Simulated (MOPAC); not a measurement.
# C6H10O (cyclohexanone) at RM1

Aim: a geometry optimisation of C6H10O (cyclohexanone). 

Program for the calculation: MOPAC 23.2.5.

4 further runs of the same task are left out: 4 set aside as unsound or not needed.

**Measured values to compare with.**

From CRC Handbook of Chemistry and Physics, for the gas at 298.15 K: heat of formation -54 kcal/mol.

The runs below are set against these values where they give the same quantity.

**1. The system as given**

The species is C6H10O (17 atoms), meant as a singlet with charge 0. As SMILES, `O=C1CCCCC1`. All atoms were displaced at random from a relaxed shape. The run starts from this shape.

Some bond lengths: O1–C2 1.201 Å, C2–C3 1.507 Å, C3–C4 1.520 Å, C4–C5 1.534 Å, C5–C6 1.538 Å, C2–C7 1.534 Å, C6–C7 1.532 Å, C3–H8 1.113 Å, C3–H9 1.092 Å, C4–H10 1.098 Å, C4–H11 1.068 Å, C5–H12 1.080 Å, C5–H13 1.089 Å, C6–H14 1.083 Å, C6–H15 1.085 Å, C7–H16 1.079 Å. Some angles: O1–C2–C3 125.0°, O1–C2–C7 122.8°, C3–C2–C7 112.1°, C2–C3–C4 112.1°, C3–C4–C5 109.2°, C4–C5–C6 110.4°, C5–C6–C7 109.9°, C2–C7–C6 110.3°, C2–C3–H8 108.2°, C2–C3–H9 108.2°.

**2. A structure relaxation at RM1**

Contents of calc.mop:

```
rm1 mullik charge=0 singlet cycles=300 ef disp gradients gnorm=0.05 threads=1 aux(precision=6)
C6H10O

O -0.733809 1 -2.023090 1 1.620765 1
C -0.275193 1 -1.031791 1 1.122473 1
C 1.072381 1 -0.944076 1 0.454068 1
C 0.970757 1 -0.434155 1 -0.974343 1
C 0.271232 1 0.931386 1 -0.974881 1
C -1.132618 1 0.813303 1 -0.358970 1
C -1.028371 1 0.304114 1 1.082091 1
H 1.533274 1 -1.957549 1 0.467978 1
H 1.703315 1 -0.275558 1 1.044179 1
H 1.967195 1 -0.356196 1 -1.429603 1
H 0.401310 1 -1.127687 1 -1.553800 1
H 0.194646 1 1.287323 1 -1.991576 1
H 0.866114 1 1.658412 1 -0.423744 1
H -1.617539 1 1.782095 1 -0.359802 1
H -1.723910 1 0.123905 1 -0.952179 1
H -2.013318 1 0.154842 1 1.497636 1
H -0.478750 1 1.018466 1 1.676738 1
```

On the command line:

```sh
$ mopac calc.mop
```

calc.out:

```text
MOPAC v23.2.5
RM1 CALCULATION RESULTS
[...]
 *  GNORM      - EXIT WHEN GRADIENT NORM DROPS BELOW 0.050
[...]
           Empirical Formula: C6 H10 O  =    17 atoms
      MOLECULAR POINT GROUP   :   Cs
[...]
 CYCLE:     1 TIME:   0.004 TIME LEFT:  2.00D  GRAD.:   109.922 HEAT: -56.11870
[...]
 CYCLE:    44 TIME:   0.000 TIME LEFT:  2.00D  GRAD.:     0.049 HEAT: -60.61606
[...]
     SCF FIELD WAS ACHIEVED
[...]
                              SUM =        -60.61606 KCAL/MOL = FINAL HEAT OF FORMATION
          TOTAL ENERGY            =      -1211.11899 EV
          ELECTRONIC ENERGY       =      -5303.40927 EV
          CORE-CORE REPULSION     =       4092.29028 EV
          COSMO AREA              =        137.50 SQUARE ANGSTROMS
          COSMO VOLUME            =        132.02 CUBIC ANGSTROMS
          GRADIENT NORM           =          0.04916          =       0.01192 PER ATOM
          IONIZATION POTENTIAL    =         10.221408 EV
          HOMO LUMO ENERGIES (EV) =        -10.221  1.174
          NO. OF FILLED LEVELS    =         20
          MOLECULAR WEIGHT        =         98.1444         POINT GROUP:  Cs
[...]
                             CARTESIAN COORDINATES
   1    O       -0.717074731    -2.005084572     1.631294469
   2    C       -0.274277536    -1.002934276     1.104282050
   3    C        1.083206606    -0.969536595     0.454075618
   4    C        0.959530834    -0.432570226    -0.965945214
   5    C        0.268863460     0.925702966    -0.965606332
   6    C       -1.123515709     0.805632697    -0.358362239
   7    C       -1.039106642     0.293485007     1.073649747
   8    H        1.558455952    -1.973405237     0.456702806
   9    H        1.760009571    -0.335585689     1.065297865
  10    H        1.963135526    -0.360224743    -1.435457124
  11    H        0.405221153    -1.153134249    -1.604081087
  12    H        0.206857239     1.327985177    -1.998640642
  13    H        0.874690715     1.673123317    -0.411262932
[...]
              NET ATOMIC CHARGES AND DIPOLE CONTRIBUTIONS
  ATOM NO.   TYPE          CHARGE      No. of ELECS.   s-Pop       p-Pop
    1          O          -0.313479        6.3135     1.90448     4.40900
    2          C           0.284765        3.7152     1.21672     2.49851
    3          C          -0.203446        4.2034     1.17717     3.02627
    4          C          -0.103768        4.1038     1.16622     2.93754
    5          C          -0.127128        4.1271     1.16918     2.95795
    6          C          -0.103789        4.1038     1.16622     2.93757
    7          C          -0.203498        4.2035     1.17719     3.02631
    8          H           0.095683        0.9043     0.90432
    9          H           0.089810        0.9102     0.91019
   10          H           0.064218        0.9358     0.93578
   11          H           0.069851        0.9301     0.93015
   12          H           0.065107        0.9349     0.93489
[...]
 DIPOLE           X         Y         Z       TOTAL
 POINT-CHG.     0.867     2.073    -1.258     2.576
 HYBRID         0.174     0.321    -0.059     0.370
 SUM            1.041     2.394    -1.318     2.924
[...]
 * JOB ENDED NORMALLY *
[...]
```

It took 0.12 s on 1 thread of Intel Xeon 6975P-C (Granite Rapids), shared host.

Step by step:

| step | energy from the first frame kept (eV) | largest force (eV/Å) |
| --- | --- | --- |
| 0 | 0.0000 | 2.2308 |
| 2 | -0.1428 | 1.2852 |
| 4 | -0.1737 | 0.5726 |
| 6 | -0.1833 | 0.6131 |
| 8 | -0.1909 | 0.2562 |
| 10 | -0.1922 | 0.2092 |
| 12 | -0.1936 | 0.1103 |
| 14 | -0.1940 | 0.1067 |
| 16 | -0.1945 | 0.0415 |
| 18 | -0.1946 | 0.0239 |
| 20 | -0.1947 | 0.0188 |
| 22 | -0.1948 | 0.0106 |
| 24 | -0.1948 | 0.0108 |
| 26 | -0.1949 | 0.0092 |
| 28 | -0.1949 | 0.0095 |
| 30 | -0.1950 | 0.0083 |
| 32 | -0.1950 | 0.0084 |
| 34 | -0.1950 | 0.0041 |
| 36 | -0.1950 | 0.0036 |
| 38 | -0.1950 | 0.0040 |
| 40 | -0.1950 | 0.0033 |
| 42 | -0.1950 | 0.0020 |
| 43 | -0.1950 | 0.0010 |

After the run. Some bond lengths: O1–C2 1.216 Å, C2–C3 1.506 Å, C3–C4 1.523 Å, C4–C5 1.524 Å, C5–C6 1.524 Å, C2–C7 1.506 Å, C6–C7 1.523 Å, C3–H8 1.111 Å, C3–H9 1.111 Å, C4–H10 1.110 Å, C4–H11 1.111 Å, C5–H12 1.110 Å, C5–H13 1.110 Å, C6–H14 1.110 Å, C6–H15 1.111 Å, C7–H16 1.111 Å. Some angles: O1–C2–C3 122.3°, O1–C2–C7 122.2°, C3–C2–C7 115.5°, C2–C3–C4 109.7°, C3–C4–C5 110.5°, C4–C5–C6 110.1°, C5–C6–C7 110.5°, C2–C7–C6 109.7°, C2–C3–H8 111.4°, C2–C3–H9 108.9°.

**3. What came out**

At RM1:

| quantity | value |
| --- | --- |
| total energy at the end | -44.50780 Eh |
| dipole moment | 2.92 D |
| HOMO energy | -10.22 eV |
| LUMO energy | 1.17 eV |
| HOMO–LUMO gap | 11.39 eV |
| heat of formation | -60.6 kcal/mol |

What this shows: At the final geometry: Some bond lengths: O1–C2 1.216 Å, C2–C3 1.506 Å, C3–C4 1.523 Å, C4–C5 1.524 Å, C5–C6 1.524 Å, C2–C7 1.506 Å, C6–C7 1.523 Å, C3–H8 1.111 Å, C3–H9 1.111 Å, C4–H10 1.110 Å, C4–H11 1.111 Å, C5–H12 1.110 Å, C5–H13 1.110 Å, C6–H14 1.110 Å, C6–H15 1.111 Å, C7–H16 1.111 Å. Some angles: O1–C2–C3 122.3°, O1–C2–C7 122.2°, C3–C2–C7 115.5°, C2–C3–C4 109.7°, C3–C4–C5 110.5°, C4–C5–C6 110.1°, C5–C6–C7 110.5°, C2–C7–C6 109.7°, C2–C3–H8 111.4°, C2–C3–H9 108.9°. The optimisation took 43 steps and changed the energy by -0.195 eV. The measured heat of formation at 298 K is -54.0 kcal/mol (CRC Handbook of Chemistry and Physics); the method is off by -6.6 kcal/mol.
